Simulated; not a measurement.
# B13C2: exchanged sites, part 2 of 4

This session takes B13C2 and sets out to find the cost of antisite disorder.

DFT PBE, scalar-relativistic, plane waves, PAW.

### Step 5. The final cell at tighter settings

input.yaml reads:

```yaml
crystal:
  lattice:
    - [-5.63507, -0.005267, -0.037484]
    - [-2.812974, 4.88254, -0.060564]
    - [-2.86955, 1.694728, -8.010905]
  atoms:
    - { symbol: B, position: [0.7705698245, 0.7752886781, 0.6962519189] }
    - { symbol: B, position: [0.2523582821, 0.2444105979, 0.2591176739] }
    - { symbol: B, position: [0.6457043806, 0.6522125295, 0.5454814737] }
    - { symbol: B, position: [0.1618418821, 0.1530228287, 0.038190875] }
    - { symbol: B, position: [0.6401826375, 0.1479517263, 0.557530601] }
    - { symbol: B, position: [0.1600076897, 0.6476520465, 0.0395126518] }
    - { symbol: B, position: [0.1434754811, 0.64520488, 0.5591764596] }
    - { symbol: C, position: [0.6747355366, 0.1473613848, 0.029850414] }
    - { symbol: B, position: [0.3623720217, 0.8415468743, 0.9573129347] }
    - { symbol: B, position: [0.8415840772, 0.340972795, 0.4705073056] }
    - { symbol: B, position: [0.848653556, 0.8398799977, 0.9540318601] }
    - { symbol: B, position: [0.3266345086, 0.3348004162, 0.4788685034] }
    - { symbol: B, position: [0.8475504023, 0.3624531416, 0.9541238155] }
    - { symbol: B, position: [0.3314059518, 0.8518419578, 0.471847392] }
    - { symbol: B, position: [0.6540303296, 0.6693465641, 0.3332395455] }
    - { symbol: C, position: [0.1597213447, 0.1575663229, 0.8387763783] }
    - { symbol: B, position: [0.655417826, 0.3261034134, 0.3387988138] }
    - { symbol: B, position: [0.1680643786, 0.8448208929, 0.8316415209] }
    - { symbol: B, position: [0.3142035777, 0.6672478991, 0.3423225945] }
    - { symbol: B, position: [0.8503322301, 0.1634528109, 0.8296860337] }
    - { symbol: B, position: [0.1539099037, 0.8347063208, 0.1692838969] }
    - { symbol: B, position: [0.6545230237, 0.3335028982, 0.6801358464] }
    - { symbol: B, position: [0.8348382757, 0.8330536742, 0.1647385903] }
    - { symbol: B, position: [0.3225748457, 0.3233221317, 0.6882537562] }
    - { symbol: B, position: [0.834996028, 0.1577939198, 0.166369347] }
    - { symbol: B, position: [0.3316858346, 0.6581777421, 0.6805636525] }
    - { symbol: B, position: [0.8311393564, 0.8340682234, 0.5019148073] }
    - { symbol: B, position: [0.3405869952, 0.293951196, 0.0670199048] }
    - { symbol: C, position: [0.7033915168, 0.7044671075, 0.8936274564] }
    - { symbol: C, position: [0.1757964864, 0.1892500373, 0.4408731808] }
basis:
  ecutwfc: 420
kpoints:
  mp_grid: { grid: [7, 7, 4] }
hamiltonian:
  xc: pbe
scf:
  occupations: { method: gaussian, width: 0.02 }
  n_extra_bands: 15
output:
  forces: true
  stress: true
  eigenvalues: true
  populations: true
  dos:
    method: { smearing: { sigma: 0.1, scheme: gaussian } }
    projected: true
    de: 0.02
  write_density: true
  write_potential: true
  elf: true
  volumetric_format: npy
```

On the command line:

```console
$ dft run input.yaml --threads 4 --pin off --max-ram 9216MiB --backend cpu --events-out ev --progress --plain --runs-dir out
```

The program printed:

```text
Warning: RAYON_NUM_THREADS=4 ignored (pool sized by the plan → 4); use --threads N
scf.n_extra_bands = 15 over 47 filled bands (N_el = 94.0): the run solves 62 bands
Engine: dft, aarch64-unknown-linux-gnu
Pseudopotentials: kind: paw
Pseudopotential: B, paw, valence charge 3, recommended cutoff 420 eV (normal), B.paw
Pseudopotential: C, paw, valence charge 4, recommended cutoff 420 eV (normal), C.paw
Functional definition: PBE
  parameter kappa = 0.804
  parameter beta = 0.06672455060314922
  exchange = pbe_x(kappa = kappa, mu = beta*pi^2/3)
  correlation = pbe_c(beta = beta)
Crystal: 30 atoms, lattice volume = 219.601 Å³
Basis set: ecut = 420 eV, 4305 PW (Γ), exchange–correlation on 80×80×120 points (8 copies of the dense FFT grid, shifted against one another)
Bands: 62, of which v1, the nominal top of the filled ones, is band 47 counted from 1 (46 counted from 0)
Symmetry: 1 space group operations
Space group: P1 (ITA 1), of the structure as read, at distance tolerance 6.0e-5 Å
k-points: 99 of 196 (time reversal used)
Non-local potential: B, projectors of the file, l = 0: 2, l = 1: 2, l = 2: 1
Non-local potential: C, projectors of the file, l = 0: 2, l = 1: 2, l = 2: 1
PAW form: soft (Blöchl's): semilocal exchange-correlation on the pseudo side does not see the compensation charge
PAW one-centre angular grid: B, 110 points (default); XC on 64 Gauss nodes
PAW one-centre angular grid: C, 110 points (default); XC on 64 Gauss nodes
Initial density: superposition of atomic densities (neutral atoms: chi_scale 0, normalization atom), corrected by the library's trained network
Initial wavefunctions: pseudopotential atomic-orbital guess
Functional: x = pbe(κ = 0.804, μ = 0.2195149727645171), c = pbe(β = 0.06672455060314922)
SCF iter   1: F=—  HF=-5056.701909 eV  |F-HF|=—  |Δ(HF+E_count)|=         —  Δρ=1.11e-2  dr2=7.18e-1  ethr=1.77e-3  ⟨swp⟩=6.1  Hψ=27456  notcnv=0  defer=505
preconditioner: auto → Resta (q_TF=auto, 2.369 Å⁻¹)  ε∞=6.0  [insulator: Δε(μ)=1.183 eV  Ē_g=10.866 eV  σ=0.020 eV  W_gap=1.00  n_scr=50 (ndim 8)  ℏωp=24.3 eV  f_vac=0.000  D(μ)=0.00/eV (n_scr^D=0)  ε∞_Penn≈6.0]
SCF iter   2: F=—  HF=-5056.559021 eV  |F-HF|=—  |Δ(HF+E_count)|=   1.43e-1  Δρ=5.34e-3  dr2=1.38e-1  ethr=7.64e-4  ⟨swp⟩=2.0  Hψ=7703  notcnv=0  defer=884
SCF iter   3: F=—  HF=-5056.529082 eV  |F-HF|=—  |Δ(HF+E_count)|=   2.99e-2  Δρ=1.36e-3  dr2=3.45e-3  ethr=1.46e-4  ⟨swp⟩=2.9  Hψ=8812  notcnv=0  defer=885
SCF iter   4: F=—  HF=-5056.528935 eV  |F-HF|=—  |Δ(HF+E_count)|=   1.47e-4  Δρ=2.78e-4  dr2=2.67e-4  ethr=3.67e-6  ⟨swp⟩=2.7  Hψ=11085  notcnv=0  defer=881
SCF iter   5: F=—  HF=-5056.528962 eV  |F-HF|=—  |Δ(HF+E_count)|=   2.74e-5  Δρ=7.82e-5  dr2=1.35e-5  ethr=2.84e-7  ⟨swp⟩=2.5  Hψ=9027  notcnv=0  defer=881
SCF iter   6: F=—  HF=-5056.529100 eV  |F-HF|=—  |Δ(HF+E_count)|=   1.37e-4  Δρ=2.34e-5  dr2=1.38e-6  ethr=1.43e-8  ⟨swp⟩=2.0  Hψ=10334  notcnv=0  defer=881
SCF iter   7: F=-5056.529100 eV  HF=-5056.529100 eV  |F-HF|=2.82e-8  |Δ(HF+E_count)|=   3.29e-7  Δρ=6.18e-6  dr2=9.65e-8  ethr=1.06e-10  ⟨swp⟩=17.2  Hψ=52708  notcnv=0
SCF 1 converged in 7 iterations: F = -5056.529100 eV  dr2 = 9.65e-8
SCF converged after 7 iterations
Free energy (F): -5056.529100 eV
Harris-Foulkes:  -5056.529100 eV  (|F-HF|=2.82e-8)
Internal energy: -5056.529100 eV  (E = F + TS)
E sigma→0 (E₀):  -5056.529100 eV
Fermi energy:    8.641807 eV
--- Per-component energies (eV) ---
  E_band       = 207.689382
  E_kinetic    = 1649.551959
  E_local      = -1221.205427  (includes V_loc(G=0)·N_el)
  E_nonlocal   = 407.145818
  E_hartree    = 353.122421
  E_xc         = -1033.956292
  E_vxc        = -1237.866155  (∫ρ·V_xc dr)
  E_paw        = -2440.759829  (= ΣΔE_a)
  E_vpaw       = -96.182186  (= ΣTr[D̂ρ^β])
  E_aug_tail   = -0.000042  (compensation charges beyond the density's cutoff)
  E_ewald      = -2770.427708
  E_smearing   = -0.000000  (= −TS)
  E_closure    = -0.000000  (closes the sum)
  Σ components = -5056.529100   (vs F -5056.529100, Δ=0.00e0)
--- Forces (eV/Å), atoms counted from 1 ---
  atom   1  B     -0.00693539    -0.00282563    -0.00151431
  atom   2  B      0.01146747     0.01147644     0.00626608
  atom   3  B     -0.01375299     0.00934772     0.01765548
  atom   4  B      0.00036641    -0.00768812    -0.00692203
  atom   5  B      0.00296789    -0.00927387     0.01497126
  atom   6  B     -0.00304805     0.00416553    -0.01339665
  atom   7  B      0.01395100     0.00546302     0.00499237
  atom   8  C     -0.01330204     0.01566838    -0.01036780
  atom   9  B     -0.00662073    -0.00383667    -0.01367957
  atom  10  B      0.00428329     0.00211036     0.01505794
  atom  11  B      0.01132654    -0.01208934    -0.00413387
  atom  12  B      0.00321082    -0.00535384     0.00485848
  atom  13  B      0.00208232     0.00491316    -0.00775245
  atom  14  B     -0.00686023    -0.00468164     0.01015836
  atom  15  B      0.00760682    -0.00203385     0.00333037
  atom  16  C      0.00518684     0.00231723     0.00885657
  atom  17  B     -0.00354636     0.00182041     0.00219657
  atom  18  B     -0.00349464     0.00373942     0.00451258
  atom  19  B      0.00324266     0.00691856     0.00330418
  atom  20  B     -0.00553722    -0.00391865     0.00889088
  atom  21  B     -0.01264667    -0.00478816     0.00364749
  atom  22  B      0.00910039     0.00247028    -0.00589586
  atom  23  B      0.00673522    -0.00477977    -0.00523488
  atom  24  B     -0.01317336     0.00447099    -0.00833830
  atom  25  B      0.00257069     0.00553379     0.00095472
  atom  26  B      0.00145220    -0.00955169    -0.00854183
  atom  27  B      0.01214175    -0.00631988    -0.02792464
  atom  28  B      0.00655164    -0.00257370     0.03572943
  atom  29  C     -0.00197546     0.00064548     0.00805209
  atom  30  C     -0.01330498    -0.00129944    -0.03976754
  max |Σ_I F_I| component: 4.65e-5 eV/Å
--- Stress (GPa, compression-positive) ---
       -0.095926       0.022473       0.013292
        0.022472      -0.072804      -0.020371
        0.013291      -0.020374       0.040186
  P = ⅓ Tr σ = -0.0428 GPa (-0.428 kbar)
--- Band table (eV; the first three rows and the last of 99) ---
  k-point 0: bands = ["-8.1879", "-6.8887", "-5.2402", "-4.2906", "-3.7378", "-3.2207", "-2.6805", "-2.6060", "-2.4184", "-2.3174", "-1.7264", "-0.8488", "-0.5072", "-0.3642", "-0.2224", "0.1646", "0.8518", "1.1012", "1.5010", "2.1071", "2.1544", "2.2304", "2.6516", "2.8690", "2.9248", "2.9979", "3.5251", "4.1228", "4.6384", "4.8855", "5.0114", "5.2154", "5.3192", "5.6623", "5.8782", "6.3254", "6.3874", "6.5522", "6.6700", "6.9327", "7.0380", "7.2566", "7.4057", "7.5630", "7.7118", "7.9537", "8.3694", "9.6089", "11.4048", "11.7884", "12.0197", "12.5758", "12.7416", "13.0155", "13.2127", "13.5436", "13.5897", "13.6998", "13.8238", "14.2364", "14.8051", "15.2746"]
  k-point 1: bands = ["-8.1679", "-6.9641", "-5.1287", "-4.3123", "-3.7529", "-3.1567", "-2.6638", "-2.5597", "-2.4310", "-2.3492", "-1.9335", "-0.7799", "-0.3963", "-0.3229", "-0.0851", "0.1718", "0.6388", "1.0210", "1.2432", "1.7251", "1.8337", "1.9357", "2.8116", "3.2378", "3.3837", "3.5716", "3.9171", "4.4128", "4.6575", "4.8410", "5.0807", "5.2453", "5.3627", "5.6397", "5.8502", "6.1713", "6.2021", "6.3909", "6.5332", "6.6785", "6.9540", "7.0499", "7.2678", "7.4451", "7.5396", "7.9154", "8.3437", "9.6396", "11.7479", "12.0893", "12.3088", "12.6051", "12.7748", "12.9700", "13.2171", "13.3995", "13.5939", "13.7580", "13.9887", "14.1295", "14.4315", "15.0153"]
  k-point 2: bands = ["-8.1465", "-7.0354", "-5.0162", "-4.3397", "-3.7679", "-3.0707", "-2.6422", "-2.4871", "-2.4300", "-2.3833", "-2.1976", "-0.6846", "-0.2930", "-0.2490", "0.0375", "0.1604", "0.4599", "0.9919", "1.2851", "1.3599", "1.3828", "1.5938", "3.3773", "3.6166", "3.8924", "4.0312", "4.1610", "4.3125", "4.4850", "4.6138", "5.3861", "5.4437", "5.4989", "5.7366", "5.9438", "6.0578", "6.1246", "6.1989", "6.2997", "6.4165", "6.4688", "6.5864", "7.1666", "7.3624", "7.5227", "7.9071", "8.3162", "9.6669", "12.1375", "12.4612", "12.6820", "12.8291", "12.8681", "13.0001", "13.1396", "13.2453", "13.4227", "13.5737", "13.6706", "13.9707", "14.5109", "14.8487"]
  k-point 98: bands = ["-7.9061", "-6.4100", "-5.4798", "-5.3167", "-4.5229", "-3.8551", "-3.1612", "-2.7490", "-2.5410", "-2.1479", "-0.9986", "-0.3272", "0.0902", "0.4340", "0.6953", "1.0463", "1.3722", "1.5524", "1.8934", "2.0362", "2.3707", "2.5369", "2.9089", "3.0449", "3.3102", "3.5720", "3.7026", "3.9816", "4.0759", "4.4899", "4.7135", "5.0053", "5.1124", "5.3164", "5.4662", "5.5976", "5.7347", "5.9174", "6.0598", "6.1966", "6.3709", "6.5445", "6.6873", "7.2367", "7.4535", "7.8946", "8.1431", "8.9796", "11.0317", "11.5923", "11.8214", "12.3196", "12.6164", "12.7637", "12.9567", "13.4261", "13.5573", "13.8601", "14.2997", "14.4942", "15.2408", "15.4515"]
--- Löwdin populations: 30 sites ---
  site symbol       q [e]
     0      B      2.6644
     1      B      2.5407
     2      B      3.0413
     3      B      2.9743
     4      B      3.0528
     5      B      3.0122
     6      B      3.0499
     7      C      4.0111
     8      B      2.8429
     9      B      2.9092
    10      B      2.8428
    11      B      2.9115
    12      B      2.7965
    13      B      2.9020
    14      B      2.9973
    15      C      4.0514
    16      B      2.9972
    17      B      3.0055
    18      B      2.9986
    19      B      2.9555
    20      B      3.0484
    21      B      3.0201
    22      B      3.0016
    23      B      2.8956
    24      B      2.9980
    25      B      3.0135
    26      B      2.8660
    27      B      3.3419
    28      C      4.3221
    29      C      4.3413
  spilling = 0.006325 (of n_electrons = 94.000000)
```

It took 55 s on 4 threads of Arm Neoverse V2, shared host; peak memory 1.3 GiB.

Per atom:

```tsv
atom	Löwdin electrons
B1	2.66
B2	2.54
B3	3.04
B4	2.97
B5	3.05
B6	3.01
B7	3.05
C8	4.01
B9	2.84
B10	2.91
B11	2.84
B12	2.91
B13	2.80
B14	2.90
B15	3.00
C16	4.05
B17	3.00
B18	3.01
B19	3.00
B20	2.96
B21	3.05
B22	3.02
B23	3.00
B24	2.90
B25	3.00
B26	3.01
B27	2.87
B28	3.34
C29	4.32
C30	4.34
```

The Löwdin counts miss 0.59 of the 94 electrons, which the atomic orbitals do not span, so they are no charges.

States per atom in windows of 1 eV from the Fermi level (dos.tsv, pdos.tsv; Gaussians of 0.1 eV), as far up as the solved bands hold all states:

```tsv
from	to	total	B 2p	C 2p	B 2s	C 2s
-8	-7	0.216	0.136	0.032	0.042	0.005
-7	-6	0.250	0.158	0.039	0.047	0.004
-6	-5	0.215	0.139	0.041	0.030	0.003
-5	-4	0.292	0.186	0.072	0.029	0.003
-4	-3	0.378	0.268	0.070	0.035	0.003
-3	-2	0.378	0.291	0.055	0.028	0.002
-2	-1	0.283	0.226	0.035	0.019	0.001
-1	0	0.135	0.110	0.011	0.012	0.001
0	1	0.063	0.046	0.002	0.015	0.000
1	2	0.004	0.003	0.000	0.001	0.000
2	3	0.088	0.075	0.004	0.005	0.001
3	4	0.207	0.164	0.015	0.017	0.003
4	5	0.250	0.196	0.014	0.024	0.004
```

The projections are the largest ones alone and need not add up to the total; deeper states lie under the table's range.

Density in a lattice plane of the grid's cell (edges 5.64 and 8.68 Å, at 0.163 of the third edge), which holds B and C.

Ten even steps from '0' (0.05 e/Å³) to '9' (1.90 e/Å³):
```
2343210001356421
3576310000024432
4788520000013223
3479731000013323
1123432100112332
0000112111112210
0000001223221100
0000001233332100
1121111233133211
2467421123333211
2589842111222111
1259841001121100
0025641000112100
0012331000012210
0001222100023320
0001243100013332
2111233211123223
3333333334554333
3323432248986322
2332321124897421
```
Columns run along the first of these edges and rows up along the second, over one cell in 16 and 20 even steps from the bottom left corner. Atoms in the plane (fractional): B at (0.16, 0.04), B at (0.64, 0.56), C at (0.67, 0.03), C at (0.16, 0.84), B at (0.85, 0.83), B at (0.83, 0.17), C at (0.18, 0.44).

ELF in the same plane.

Values, 12 rows by 8 columns:
```
0.55 0.77 0.59 0.18 0.08 0.36 0.78 0.50
0.80 0.17 0.65 0.29 0.05 0.30 0.42 0.02
0.46 0.62 0.87 0.64 0.36 0.41 0.89 0.74
0.09 0.04 0.20 0.46 0.72 0.69 0.52 0.44
0.22 0.36 0.28 0.54 0.72 0.07 0.71 0.40
0.75 0.68 0.81 0.50 0.69 0.41 0.63 0.50
0.45 0.50 0.42 0.53 0.32 0.57 0.59 0.39
0.06 0.59 0.88 0.57 0.07 0.46 0.67 0.36
0.11 0.24 0.28 0.40 0.12 0.39 0.89 0.73
0.62 0.36 0.76 0.86 0.35 0.35 0.25 0.06
0.80 0.18 0.86 0.42 0.80 0.57 0.79 0.49
0.42 0.21 0.48 0.75 0.69 0.54 0.55 0.37
```
Columns run along the first of these edges and rows up along the second, over one cell in 8 and 12 even steps from the bottom left corner. Atoms in the plane (fractional): B at (0.16, 0.04), B at (0.64, 0.56), C at (0.67, 0.03), C at (0.16, 0.84), B at (0.85, 0.83), B at (0.83, 0.17), C at (0.18, 0.44).

Both are smooth fields of the valence electrons: close to the nuclei they are not physical.

Maxima of ELF outside the ion cores: 0.98 on the B–B line, 0.8 Å from B; 0.96 on the C–B line, 0.8 Å from C; 0.96 in the shell around B, 0.5 Å from B.

In this step's main run the largest force is 0.04 eV/Å and the pressure 0.0 GPa.

Local order, counting as bonded all pairs within 1.2 times the summed covalent radii:

```tsv
atom → neighbour	mean count	mean length (Å)	spread (Å)
B → B	4.92	1.78	0.07
B → C	0.77	1.67	0.08
C → B	5.00	1.67	0.08
```

Coordination numbers: B 2-fold × 1, 4-fold × 3, 6-fold × 20, 7-fold × 2; C 4-fold × 2, 6-fold × 2.

| Property | Result |
| --- | --- |
| energy over the crystal (meV/atom) | 104.9 |
| energy an exchange (eV) | 1.57 |
| volume over the crystal's (ratio) | 0.981 |
| gap on the mesh (eV) | 0.54 |
| mean shift from the ideal sites (Å) | 0.17 |

### Step 6. Next cell: 1 B and 1 C atoms exchanged at random in the cell repeated 2 times

In a supercell of the relaxed crystal with 30 atoms, 1 B and as many C trade places (4 % of the B sites); all atoms are shaken by 0.02 Å.

The cell holds 26 B, 4 C: a = 5.657 Å, b = 5.657 Å, c = 8.714 Å, α = 71.06°, β = 71.06°, γ = 60.00°.

### Step 7. Relaxing on a coarse mesh

Cell and atoms move without symmetry, on a coarse mesh with loose thresholds.

input.yaml reads:

```yaml
crystal:
  lattice:
    - [-5.6567731044, 0.0, 0.0]
    - [-2.8283865522, 4.8989092119, 0.0]
    - [-2.8283865522, 1.6329697373, -8.0790395103]
  atoms:
    - { symbol: B, position: [0.744282545, 0.7524211535, 0.7542880107] }
    - { symbol: B, position: [0.2446713719, 0.2544181556, 0.2484002319] }
    - { symbol: B, position: [0.6601267245, 0.6552422302, 0.5358856085] }
    - { symbol: B, position: [0.1609104516, 0.1598433897, 0.0382691869] }
    - { symbol: B, position: [0.6574233491, 0.1462423202, 0.5362914397] }
    - { symbol: B, position: [0.1572041438, 0.6430871849, 0.0387999715] }
    - { symbol: B, position: [0.1514300494, 0.656019588, 0.5357133303] }
    - { symbol: B, position: [0.6546654968, 0.1540376359, 0.0330142801] }
    - { symbol: B, position: [0.354056518, 0.8354430273, 0.9640779626] }
    - { symbol: B, position: [0.8544210377, 0.3498212573, 0.4616908937] }
    - { symbol: B, position: [0.8402358474, 0.8404311991, 0.9633320244] }
    - { symbol: B, position: [0.3348139286, 0.339423101, 0.462698742] }
    - { symbol: B, position: [0.8420380374, 0.3559324642, 0.9625366115] }
    - { symbol: B, position: [0.3304854062, 0.8547948993, 0.4680885081] }
    - { symbol: B, position: [0.6640972346, 0.6598013069, 0.3305505355] }
    - { symbol: B, position: [0.1596096413, 0.1620729542, 0.8303715652] }
    - { symbol: B, position: [0.6707529503, 0.3482561383, 0.3288723676] }
    - { symbol: B, position: [0.1646635729, 0.847457595, 0.8309063765] }
    - { symbol: B, position: [0.3481816954, 0.6570887587, 0.3317767592] }
    - { symbol: B, position: [0.8425348194, 0.1682526254, 0.8332783495] }
    - { symbol: B, position: [0.1502617123, 0.8403302426, 0.1712881132] }
    - { symbol: B, position: [0.6569392472, 0.3360094252, 0.6672437485] }
    - { symbol: B, position: [0.8468406758, 0.8298380822, 0.1708561075] }
    - { symbol: C, position: [0.3300095991, 0.3397137479, 0.6686205806] }
    - { symbol: B, position: [0.8318755084, 0.1532958537, 0.1721289078] }
    - { symbol: B, position: [0.338595439, 0.6555055828, 0.667723098] }
    - { symbol: C, position: [0.8073410455, 0.8184326, 0.5718805355] }
    - { symbol: B, position: [0.3121754408, 0.3172789035, 0.0711325676] }
    - { symbol: C, position: [0.6900250108, 0.6926006675, 0.9288159189] }
    - { symbol: C, position: [0.1846582544, 0.1957950522, 0.4279121562] }
  symmetry: { detect: false }
basis:
  ecutwfc: 420
kpoints:
  mp_grid: { grid: [3, 3, 2], shift: [0.0, 0.0, 0.5] }
hamiltonian:
  xc: pbe
scf:
  occupations: { method: gaussian, width: 0.1 }
  lower_state_search: "off"
output:
  forces: true
  stress: true
  eigenvalues: true
relax:
  adjacent_minimum: "off"
  f_tol: 0.04
  max_steps: 50
  cell: { stress_tol: 0.3 }
```

On the command line:

```console
$ dft run input.yaml --threads 4 --pin off --max-ram 9216MiB --backend cpu --events-out ev --progress --plain --runs-dir out
```

The program printed (excerpt; [...] marks lines left out):

```text
Warning: RAYON_NUM_THREADS=4 ignored (pool sized by the plan → 4); use --threads N
[...]
[... 4 set-up lines as earlier in the session ...]
[...]
Crystal: 30 atoms, lattice volume = 223.886 Å³
[...]
relax step  23: F+E_penalty+E_count = -5058.74871026 eV  Δ(F+E_penalty+E_count) = -2.093e-2 eV  max|allowed force component| = 4.780e-1 eV/Å  Δτ_max = 0.1649 Å  P = -0.013 GPa  Ω = 219.569 Å³  energy of the carried Pulay correction = +1.090e-2 eV  (6 SCF iters, dr2 threshold 2.71e-6 eV, accepted)
```

(Continued in part 3 of 4.)
